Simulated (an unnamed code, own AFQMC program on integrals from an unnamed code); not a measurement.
# NiC₃O₃ (singlet): quantum Monte Carlo beside coupled cluster as a fragment species, def2-SVP

Aim: compute NiC₃O₃ (singlet) with auxiliary-field quantum Monte Carlo on the same integrals as coupled cluster, and set the energies side by side.

Program: unnamed code, Gaussian basis, and an in-house AFQMC program on its integrals; all values are calculated. Level of theory: def2-SVP, frozen cores. These are calculated values, not measurements.

To be run: PBE (unrestricted); CCSD(T) on RHF; r2SCAN (unrestricted); PBE0 (unrestricted); B3LYP (unrestricted); wB97M-V (unrestricted); B2PLYP (unrestricted); Phaseless AFQMC, CISD trial on RHF; UHF; CCSD(T) on UHF.

47 further runs of the same task are left out: 12 that didn't finish, 35 set aside as unsound or not needed.

## (1) The geometry

The geometry is a PBE0/def2-SVP stationary point (not a proven minimum).

7 atoms, charge 0, spin multiplicity 1.

Atoms are counted from 1 here; the program's logs count them from 0.

Bond lengths: Ni1–C2 1.785 Å, Ni1–C4 1.785 Å, Ni1–C6 1.785 Å, C2–O3 1.140 Å, C4–O5 1.140 Å, C6–O7 1.140 Å. Angles: C2–Ni1–C4 120.0°, C2–Ni1–C6 120.0°, C4–Ni1–C6 120.0°, Ni1–C2–O3 180.0°, Ni1–C4–O5 180.0°, Ni1–C6–O7 180.0°.

## (2) PBE (unrestricted)

in.yaml reads:

```yaml
crystal:
  periodic: [false, false, false]
  atoms:
    - {symbol: Ni, position_ang: [-0.529777, 0.406982, 0.116101]}
    - {symbol: C, position_ang: [-1.094932, 0.054493, -1.540024]}
    - {symbol: O, position_ang: [-1.456093, -0.170502, -2.597835]}
    - {symbol: C, position_ang: [0.560035, 1.789554, 0.411276]}
    - {symbol: O, position_ang: [1.256032, 2.672891, 0.599340]}
    - {symbol: C, position_ang: [-1.051480, -0.625793, 1.475340]}
    - {symbol: O, position_ang: [-1.385114, -1.285725, 2.343232]}
basis:
  gaussian: {orbitals: def2-SVP}
magnetization: {spin_polarized: true, initial_magnetization: 0}
hamiltonian: {xc: {name: PBE}}
output: {orbitals: {seedname: orbitals}}
```

Launch:

```
> dft run in.yaml --threads 1 --pin off --events-out ev --progress --plain --max-ram 8192MiB --backend cpu
```

Standard output:

```text
Functional definition: PBE
  name "PBE"
  cite "Perdew, Burke & Ernzerhof, Phys. Rev. Lett. 77, 3865 (1996) doi:10.1103/PhysRevLett.77.3865"
  parent pbe
  parameter kappa = 0.804
  parameter beta = 0.06672455060314922
  exchange = pbe_x(kappa = kappa, mu = beta*pi^2/3)
  correlation = pbe_c(beta = beta)
1295 factors; their error is unknown
mean field evaluation 1: about -50262.5127 eV, gradient 4.4e1 eV
mean field evaluation 2: about -49791.9298 eV, gradient 3.0e2 eV
mean field evaluation 4: about -50267.1302 eV, gradient 2.4e1 eV
mean field evaluation 8: about -50267.1319 eV, gradient 2.4e1 eV
mean field -50269.08017969 eV, -1847.3546229973 hartree, gradient 1.5e-5 eV, S^2 0.000000; 0 other end points of the search recorded, 0 dependent functions left out
reference -50269.08022855 eV, -1847.3546247928 hartree; 35, 35 occupied and 80, 80 virtual orbitals, 1295 factors
Total energy: -50269.08022855 eV, -1847.3546247928 hartree
```

It took 6 s on 1 thread of AMD EPYC 7R13 (Zen 3), shared host; peak memory 7.3 GiB.

From the report: ⟨S²⟩ of the determinant 0.000 (pure singlet: 0.00).

## (3) CCSD(T) on RHF

Changes to in.yaml since step 2:

```diff
@@ -12,4 +12,3 @@
   gaussian: {orbitals: def2-SVP}
-magnetization: {spin_polarized: true, initial_magnetization: 0}
-hamiltonian: {xc: {name: PBE}}
-output: {orbitals: {seedname: orbitals}}
+magnetization: {spin_polarized: false}
+correlation: {method: ccsd_t, electrons: outside_noble_gas, hamiltonian_folder: ham}
```

Launch:

```
> dft run in.yaml --threads 1 --pin off --events-out ev --progress --plain --max-ram 24576MiB --backend cuda --devices 0, --max-vram 18GiB
```

Standard output:

```text
Functional definition: HF
  name "HF"
  cite "Fock, Z. Phys. 61, 126 (1930) doi:10.1007/BF01340294"
  parent pbe
  exchange = exact_x
  correlation = 0
1154 factors; integrals over basis functions are off by at most 8.5e-4 eV
mean field evaluation 1: about -50174.4594 eV, gradient 9.3e1 eV
mean field evaluation 2: about -50175.6449 eV, gradient 9.4e1 eV
mean field evaluation 4: about -50188.3790 eV, gradient 3.1e1 eV
mean field evaluation 8: about -50190.0509 eV, gradient 1.1e0 eV
mean field evaluation 16: about -50190.1173 eV, gradient 2.4e-6 eV
mean field evaluation 32: about -50185.0092 eV, gradient 1.2e1 eV
mean field evaluation 64: about -50184.4744 eV, gradient 1.1e0 eV
mean field evaluation 96: about -50184.5725 eV, gradient 1.8e0 eV
mean field evaluation 128: about -50180.4039 eV, gradient 1.1e0 eV
mean field evaluation 160: about -50179.9122 eV, gradient 5.6e0 eV
mean field -50190.11733359 eV, -1844.4527919261 hartree, gradient 8.2e-6 eV, S^2 0.000000; 0 other end points of the search recorded, 0 dependent functions left out; unrestricted orbitals would lower it
15 core orbitals not correlated: weight in the atoms' cores, before any rotation towards them, 1.000 or more for the frozen orbitals, at most 0.000 for the correlated occupied ones
reference -50190.11733359 eV, -1844.4527919261 hartree; 20, 20 occupied and 80, 80 virtual orbitals, 1154 factors
second order -39.39232499 eV of doubles, -0.00000000 eV of singles
cycle   1  -29.89854805 eV  change     9.5e0 eV  update   5.6e-1
cycle   2  -34.25047271 eV  change    -4.4e0 eV  update   7.5e-1
cycle   3  -35.18638161 eV  change   -9.4e-1 eV  update   1.1e-1
cycle   4  -35.20887417 eV  change   -2.2e-2 eV  update   6.0e-2
cycle   5  -35.18581295 eV  change    2.3e-2 eV  update   2.0e-2
cycle   6  -35.19090222 eV  change   -5.1e-3 eV  update   6.5e-3
cycle   7  -35.19652403 eV  change   -5.6e-3 eV  update   4.2e-3
cycle   8  -35.19173629 eV  change    4.8e-3 eV  update   3.0e-3
cycle   9  -35.18541944 eV  change    6.3e-3 eV  update   1.0e-3
cycle  10  -35.18685561 eV  change   -1.4e-3 eV  update   6.7e-4
cycle  11  -35.18845866 eV  change   -1.6e-3 eV  update   2.5e-4
cycle  12  -35.18819865 eV  change    2.6e-4 eV  update   1.3e-4
cycle  13  -35.18802627 eV  change    1.7e-4 eV  update   4.8e-5
cycle  14  -35.18821098 eV  change   -1.8e-4 eV  update   2.6e-5
cycle  15  -35.18819379 eV  change    1.7e-5 eV  update   7.6e-6
perturbative correction -2.07483808 eV, -0.0762488930 hartree
Total energy: -50227.38036546 eV, -1845.8221830894 hartree
```

It took 17 s on 1 × NVIDIA H100 80GB HBM3 with 1 thread of AMD EPYC 7R13 (Zen 3), shared host; peak host memory 7.3 GiB.

From the report: correlation -37.2630 eV; T1 0.033; largest double amplitude 0.07.

This run also writes the integrals to the folder ham.

## (4) r2SCAN (unrestricted)

Changes to in.yaml since step 3:

```diff
@@ -12,3 +12,3 @@
   gaussian: {orbitals: def2-SVP}
-magnetization: {spin_polarized: false}
-correlation: {method: ccsd_t, electrons: outside_noble_gas, hamiltonian_folder: ham}
+magnetization: {spin_polarized: true, initial_magnetization: 0}
+hamiltonian: {xc: {name: r2SCAN}}
```

Launch:

```
> dft run in.yaml --threads 1 --pin off --events-out ev --progress --plain --max-ram 8192MiB --backend cpu
```

Standard output:

```text
Functional definition: r2SCAN
  name "r2SCAN"
  cite "Furness, Kaplan, Ning, Perdew & Sun, J. Phys. Chem. Lett. 11, 8208 (2020) doi:10.1021/acs.jpclett.0c02405"
  cite "Furness, Kaplan, Ning, Perdew & Sun, J. Phys. Chem. Lett. 11, 9248 (2020) doi:10.1021/acs.jpclett.0c03077"
  parent r2scan
  parameter k0 = 0.174
  parameter k1 = 0.065
  parameter a1 = 4.9479
  exchange = r2scan_x(k0 = k0, k1 = k1, a1 = a1)
  correlation = r2scan_c
1295 factors; their error is unknown
mean field evaluation 1: about -50272.7627 eV, gradient 4.8e1 eV
mean field evaluation 2: about -49748.8904 eV, gradient 2.9e2 eV
mean field evaluation 4: about -50274.6759 eV, gradient 4.2e1 eV
mean field evaluation 8: about -50274.6857 eV, gradient 4.2e1 eV
mean field evaluation 16: about -50279.9421 eV, gradient 2.1e-5 eV
mean field -50279.94208286 eV, -1847.7537905762 hartree, gradient 2.1e-5 eV, S^2 0.000000; 0 other end points of the search recorded, 0 dependent functions left out
reference -50279.94210175 eV, -1847.7537912706 hartree; 35, 35 occupied and 80, 80 virtual orbitals, 1295 factors
Total energy: -50279.94210175 eV, -1847.7537912706 hartree
```

It took 15 s on 1 thread of AMD EPYC 7R13 (Zen 3), shared host; peak memory 7.3 GiB.

From the report: ⟨S²⟩ of the determinant 0.000 (pure singlet: 0.00).

## (5) PBE0 (unrestricted)

Changes to in.yaml since step 4:

```diff
@@ -13,2 +13,3 @@
 magnetization: {spin_polarized: true, initial_magnetization: 0}
-hamiltonian: {xc: {name: r2SCAN}}
+hamiltonian: {xc: {name: PBE0}}
+output: {orbitals: {seedname: orbitals}}
```

The command is unchanged.

Standard output:

```text
Functional definition: PBE0
  name "PBE0"
  cite "Adamo & Barone, J. Chem. Phys. 110, 6158 (1999) doi:10.1063/1.478522"
  cite "Perdew, Burke & Ernzerhof, Phys. Rev. Lett. 77, 3865 (1996) doi:10.1103/PhysRevLett.77.3865"
  parent pbe
  parameter a = 0.25
  parameter kappa = 0.804
  parameter beta = 0.06672455060314922
  exchange = (1 - a)*pbe_x(kappa = kappa, mu = beta*pi^2/3) + a*exact_x
  correlation = pbe_c(beta = beta)
1154 factors; integrals over basis functions are off by at most 8.5e-4 eV
mean field evaluation 1: about -50257.0462 eV, gradient 5.6e1 eV
mean field evaluation 2: about -49727.1962 eV, gradient 2.9e2 eV
mean field evaluation 4: about -50263.9294 eV, gradient 3.1e1 eV
mean field evaluation 8: about -50264.2894 eV, gradient 3.2e1 eV
mean field -50267.24473014 eV, -1847.2871714704 hartree, gradient 1.5e-5 eV, S^2 0.000000; 0 other end points of the search recorded, 0 dependent functions left out
reference -50267.24476485 eV, -1847.2871727460 hartree; 35, 35 occupied and 80, 80 virtual orbitals, 1154 factors
Total energy: -50267.24476485 eV, -1847.2871727460 hartree
```

Run time: 10 s. Hardware: 1 thread of AMD EPYC 7R13 (Zen 3), shared host; peak memory 7.3 GiB.

From the report: ⟨S²⟩ of the determinant 0.000 (pure singlet: 0.00).

## (6) B3LYP (unrestricted)

Changes to in.yaml since step 5:

```diff
@@ -13,3 +13,2 @@
 magnetization: {spin_polarized: true, initial_magnetization: 0}
-hamiltonian: {xc: {name: PBE0}}
-output: {orbitals: {seedname: orbitals}}
+hamiltonian: {xc: {name: B3LYP}}
```

Launched as before.

Standard output:

```text
Functional definition: B3LYP
  name "B3LYP"
  cite "Stephens, Devlin, Chabalowski & Frisch, J. Phys. Chem. 98, 11623 (1994) doi:10.1021/j100096a001"
  cite "Becke, Phys. Rev. A 38, 3098 (1988) doi:10.1103/PhysRevA.38.3098"
  cite "Lee, Yang & Parr, Phys. Rev. B 37, 785 (1988) doi:10.1103/PhysRevB.37.785"
  cite "Vosko, Wilk & Nusair, Can. J. Phys. 58, 1200 (1980) doi:10.1139/p80-159"
  parameter a0 = 0.2
  parameter ax = 0.72
  parameter ac = 0.81
  exchange = (1 - a0 - ax)*slater_x + ax*b88_x + a0*exact_x
  correlation = (1 - ac)*vwn_rpa_c + ac*lyp_c
1154 factors; integrals over basis functions are off by at most 8.5e-4 eV
mean field evaluation 1: about -50275.2275 eV, gradient 5.6e1 eV
mean field evaluation 2: about -49746.9004 eV, gradient 2.9e2 eV
mean field evaluation 4: about -50281.5967 eV, gradient 3.4e1 eV
mean field evaluation 8: about -50281.8839 eV, gradient 3.4e1 eV
mean field -50285.33495699 eV, -1847.9519750453 hartree, gradient 2.6e-5 eV, S^2 0.000000; 0 other end points of the search recorded, 0 dependent functions left out
reference -50285.33520139 eV, -1847.9519840269 hartree; 35, 35 occupied and 80, 80 virtual orbitals, 1154 factors
Total energy: -50285.33520139 eV, -1847.9519840269 hartree
```

Run time: 11 s. Hardware: 1 thread of AMD EPYC 7R13 (Zen 3), shared host; peak memory 7.3 GiB.

From the report: ⟨S²⟩ of the determinant 0.000 (pure singlet: 0.00).

## (7) wB97M-V (unrestricted)

Changes to in.yaml since step 6:

```diff
@@ -13,2 +13,3 @@
 magnetization: {spin_polarized: true, initial_magnetization: 0}
-hamiltonian: {xc: {name: B3LYP}}
+hamiltonian: {xc: {name: wB97M-V}}
+output: {orbitals: {seedname: orbitals}}
```

Same command.

Standard output:

```text
Functional definition: wB97M-V
  name "wB97M-V"
  cite "Mardirossian & Head-Gordon, J. Chem. Phys. 144, 214110 (2016) doi:10.1063/1.4952647"
  cite "Becke, J. Chem. Phys. 107, 8554 (1997) doi:10.1063/1.475007"
  cite "Vydrov & Van Voorhis, J. Chem. Phys. 133, 244103 (2010) doi:10.1063/1.3521275"
  # Of w^i u^j: cxij and so on, Table III.
  parameter omega = 0.3/bohr
  parameter cx = 0.15
  parameter cx01 = 1.007
  parameter cx10 = 0.259
  parameter css00 = 0.443
  parameter css04 = -1.437
  parameter css10 = -4.535
  parameter css20 = -3.390
  parameter css43 = 4.278
  parameter cos00 = 1.000
  parameter cos10 = 1.358
  parameter cos20 = 2.924
  parameter cos21 = -8.812
  parameter cos60 = -1.390
  parameter cos61 = 9.142
  parameter b = 6.0
  parameter c = 0.01
  gx(w, u) = 1 - cx + cx01*u + cx10*w
  gss(w, u) = css00 + css04*u^4 + css10*w + css20*w^2 + css43*w^4*u^3
  gos(w, u) = cos00 + cos10*w + (cos20 + cos21*u)*w^2 + (cos60 + cos61*u)*w^6
  exchange = spin_sum(e_x_unif_sr(omega)*gx(b97_w, b97_u_x)) + cx*exact_x_sr(omega) + exact_x_lr(omega)
  correlation = spin_sum(e_c_pw_mod_same_spin*gss(b97_w, b97_u_same))
      + integral(e_c_pw_mod_opposite_spin*gos(b97_w_opposite, b97_u_opposite)) + vv10(b, c)
1154 factors; integrals over basis functions are off by at most 8.5e-4 eV
199 factors; integrals over basis functions are off by at most 2.8e-5 eV
mean field evaluation 1: about -50265.9503 eV, gradient 6.5e1 eV
mean field evaluation 2: about -49876.1636 eV, gradient 3.3e2 eV
mean field evaluation 4: about -50278.2260 eV, gradient 1.7e1 eV
mean field evaluation 8: about -50279.1228 eV, gradient 1.1e-1 eV
mean field evaluation 16: about -50279.3611 eV, gradient 9.8e-4 eV
mean field -50279.36108063 eV, -1847.7324391381 hartree, gradient 4.3e-5 eV, S^2 0.000000; 0 other end points of the search recorded, 0 dependent functions left out
reference -50279.36113934 eV, -1847.7324412959 hartree; 35, 35 occupied and 80, 80 virtual orbitals, 1154 factors
Total energy: -50279.36113934 eV, -1847.7324412959 hartree
```

It took 28 s on 1 thread of AMD EPYC 7R13 (Zen 3), shared host; peak memory 7.3 GiB.

From the report: ⟨S²⟩ of the determinant 0.000 (pure singlet: 0.00).

## (8) B2PLYP (unrestricted)

Changes to in.yaml since step 7:

```diff
@@ -13,3 +13,3 @@
 magnetization: {spin_polarized: true, initial_magnetization: 0}
-hamiltonian: {xc: {name: wB97M-V}}
-output: {orbitals: {seedname: orbitals}}
+hamiltonian: {xc: {name: B2PLYP}}
+correlation: {electrons: outside_noble_gas}
```

Launched as before.

Standard output:

```text
Functional definition: B2PLYP
  name "B2PLYP"
  cite "Grimme, J. Chem. Phys. 124, 034108 (2006) doi:10.1063/1.2148954"
  cite "Becke, Phys. Rev. A 38, 3098 (1988) doi:10.1103/PhysRevA.38.3098"
  cite "Lee, Yang & Parr, Phys. Rev. B 37, 785 (1988) doi:10.1103/PhysRevB.37.785"
  parameter a = 0.53
  parameter c = 0.27
  exchange = (1 - a)*b88_x + a*exact_x
  correlation = (1 - c)*lyp_c + c*(mp2_os + mp2_ss)
1154 factors; integrals over basis functions are off by at most 8.5e-4 eV
mean field evaluation 1: about -50241.5924 eV, gradient 6.3e1 eV
mean field evaluation 2: about -50242.3327 eV, gradient 6.3e1 eV
mean field evaluation 4: about -50246.8773 eV, gradient 4.7e1 eV
mean field evaluation 8: about -50254.6230 eV, gradient 2.0e0 eV
mean field evaluation 16: about -50254.6552 eV, gradient 1.6e-2 eV
mean field evaluation 32: about -50254.5647 eV, gradient 1.5e0 eV
mean field -50254.65516791 eV, -1846.8245135920 hartree, gradient 8.9e-6 eV, S^2 0.000000; 2 other end points of the search recorded, 0 dependent functions left out
15 core orbitals not correlated: weight in the atoms' cores, before any rotation towards them, 1.000 or more for the frozen orbitals, at most 0.000 for the correlated occupied ones
reference -50254.65531832 eV, -1846.8245191193 hartree; 20, 20 occupied and 80, 80 virtual orbitals, 1154 factors
second order -51.99604776 eV of doubles, -0.00000000 eV of singles
Total energy: -50268.69425121 eV, -1847.3404403872 hartree
```

It took 21 s on 1 thread of AMD EPYC 7R13 (Zen 3), shared host; peak memory 7.3 GiB.

From the report: ⟨S²⟩ of the determinant 0.000 (pure singlet: 0.00).

## (9) Phaseless AFQMC, CISD trial on RHF

It reads the integrals that the CCSD(T) run on this determinant wrote.

Launch:

```
> afqmc ham --method phaseless --trial cisd --walkers 2200 --populations 20 --least-time 60 --time-step 0.005 --steps-per-block 50 --equilibration-blocks 40 --max-blocks 4000 --target-error 0.00038 --factor-cut 1e-05 --seed 8324 --release-times 0.21,0.42,0.63,0.9 --release-step 0.03 --release-every 5 --taylor-order 6
```

Standard output:

```text
orbitals 100  electrons 20 20  factors 854 of 1154
reference energy -1844.45279193 Eh
CCSD correlation -1.29314199 Eh in 16 cycles, weight of the determinant in the CISD state 0.6653
energy of the start -1845.745942 Eh
 block  time / (1/Eh)  mean weight  energy / Eh
     1     0.250  0.9987  -1845.684708
     2     0.500  1.0002  -1845.731268
     3     0.750  1.0009  -1845.761367
     4     1.000  1.0001  -1845.777279
     5     1.250  1.0008  -1845.788907
     6     1.500  1.0007  -1845.802405
     7     1.750  0.9995  -1845.807204
     8     2.000  0.9996  -1845.818614
     9     2.250  0.9993  -1845.817005
    10     2.500  0.9999  -1845.820876
    17     4.250  0.9999  -1845.812861
    25     6.250  1.0006  -1845.837298
    33     8.250  0.9986  -1845.823371
    41    10.250  1.0014  -1845.828950
    49    12.250  1.0000  -1845.821022
    57    14.250  1.0009  -1845.847557
    65    16.250  1.0013  -1845.831672
    73    18.250  1.0011  -1845.830981
    81    20.250  0.9998  -1845.830206
    89    22.250  1.0006  -1845.824487
    97    24.250  1.0003  -1845.830209
   105    26.250  0.9987  -1845.813705
   113    28.250  1.0004  -1845.822090
   121    30.250  1.0017  -1845.825486
   129    32.250  1.0010  -1845.856102
   137    34.250  0.9998  -1845.832765
   145    36.250  0.9996  -1845.813474
   153    38.250  0.9998  -1845.821170
   161    40.250  1.0003  -1845.818909
   169    42.250  0.9989  -1845.825989
   177    44.250  0.9998  -1845.814990
   185    46.250  1.0007  -1845.844219
   193    48.250  0.9998  -1845.815904
   201    50.250  1.0002  -1845.827183
   209    52.250  0.9997  -1845.827331
   217    54.250  1.0006  -1845.833702
   225    56.250  0.9994  -1845.823331
   233    58.250  1.0003  -1845.829075
   241    60.250  0.9996  -1845.840141
   249    62.250  1.0006  -1845.832412
   257    64.250  0.9999  -1845.843442
   265    66.250  1.0005  -1845.828055
   273    68.250  0.9994  -1845.839547
   281    70.250  0.9989  -1845.840947
   289    72.250  1.0012  -1845.829584
   297    74.250  1.0002  -1845.838406
   305    76.250  0.9999  -1845.829931
   313    78.250  0.9985  -1845.832912
   321    80.250  0.9997  -1845.825591
   329    82.250  1.0002  -1845.834511
error from the spread of 20 populations
released: time / (1/Eh)  energy / Eh  error  mean overlap
  0.21  -1845.830604  0.001158  0.9998
  0.42  -1845.832905  0.001628  0.9944
  0.63  -1845.832047  0.002723  0.9888
  0.90  -1845.830063  0.002664  0.9927
energy -1845.828892 +/- 0.000910 Eh
```

Hardware: 1 × NVIDIA H100 80GB HBM3 with 2 threads of AMD EPYC 7R13 (Zen 3), shared host.

Energy -50227.5629 ± 0.0248 eV. Caveats: constraint bias not in the error; error above the target.

## (10) UHF

Changes to in.yaml since step 8:

```diff
@@ -13,3 +13,3 @@
 magnetization: {spin_polarized: true, initial_magnetization: 0}
-hamiltonian: {xc: {name: B2PLYP}}
-correlation: {electrons: outside_noble_gas}
+hamiltonian: {xc: hf}
+output: {orbitals: {seedname: orbitals}}
```

Launch:

```
> dft run in.yaml --threads 1 --pin off --events-out ev --progress --plain --max-ram 24576MiB --backend cuda --devices 0, --max-vram 18GiB
```

Standard output:

```text
Functional definition: HF
  name "HF"
  cite "Fock, Z. Phys. 61, 126 (1930) doi:10.1007/BF01340294"
  parent pbe
  exchange = exact_x
  correlation = 0
1154 factors; integrals over basis functions are off by at most 8.5e-4 eV
mean field evaluation 1: about -50175.5257 eV, gradient 6.6e1 eV
mean field evaluation 2: about -50175.9375 eV, gradient 6.6e1 eV
mean field evaluation 4: about -50188.4626 eV, gradient 2.1e1 eV
mean field evaluation 8: about -50190.0808 eV, gradient 7.5e-1 eV
mean field evaluation 16: about -50190.1173 eV, gradient 2.6e-5 eV
mean field evaluation 32: about -50190.4038 eV, gradient 3.5e0 eV
mean field evaluation 64: about -50095.7448 eV, gradient 1.7e2 eV
mean field evaluation 96: about -50189.3857 eV, gradient 2.1e0 eV
mean field evaluation 128: about -50190.1750 eV, gradient 2.5e-1 eV
mean field evaluation 160: about -50150.8228 eV, gradient 8.4e1 eV
mean field evaluation 192: about -50113.1791 eV, gradient 1.6e2 eV
mean field evaluation 224: about -50190.5154 eV, gradient 1.4e0 eV
mean field evaluation 256: about -50190.4249 eV, gradient 5.4e-1 eV
mean field evaluation 288: about -50190.1544 eV, gradient 3.2e-1 eV
mean field evaluation 320: about -50189.9311 eV, gradient 8.5e0 eV
mean field evaluation 352: about -50187.5532 eV, gradient 4.7e0 eV
mean field evaluation 384: about -50190.2566 eV, gradient 1.1e0 eV
mean field evaluation 416: about -50190.4063 eV, gradient 1.6e0 eV
mean field evaluation 448: about -50190.6152 eV, gradient 5.7e-1 eV
mean field evaluation 480: about -50189.0583 eV, gradient 4.0e-1 eV
mean field evaluation 512: about -50187.8789 eV, gradient 1.3e0 eV
mean field evaluation 544: about -50188.6180 eV, gradient 6.7e-1 eV
mean field evaluation 576: about -50187.6952 eV, gradient 1.9e0 eV
mean field evaluation 608: about -50183.8642 eV, gradient 2.3e1 eV
mean field evaluation 640: about -50185.6393 eV, gradient 1.4e1 eV
mean field -50190.63610709 eV, -1844.4718565006 hartree, gradient 1.8e-5 eV, S^2 1.105356; 12 other end points of the search recorded, 0 dependent functions left out
reference -50190.63610709 eV, -1844.4718565006 hartree; 35, 35 occupied and 80, 80 virtual orbitals, 1154 factors
Total energy: -50190.63610709 eV, -1844.4718565006 hartree
```

Run time: 26 s. Hardware: 1 × NVIDIA H100 80GB HBM3 with 1 thread of AMD EPYC 7R13 (Zen 3), shared host; peak host memory 7.3 GiB.

From the report: ⟨S²⟩ of the determinant 1.105 (pure singlet: 0.00). The determinant is far from a pure spin state, so its energy mixes those of several spin states (harmless only where they are near-degenerate, as at dissociation).

(Part 1 of 2 ends here.)
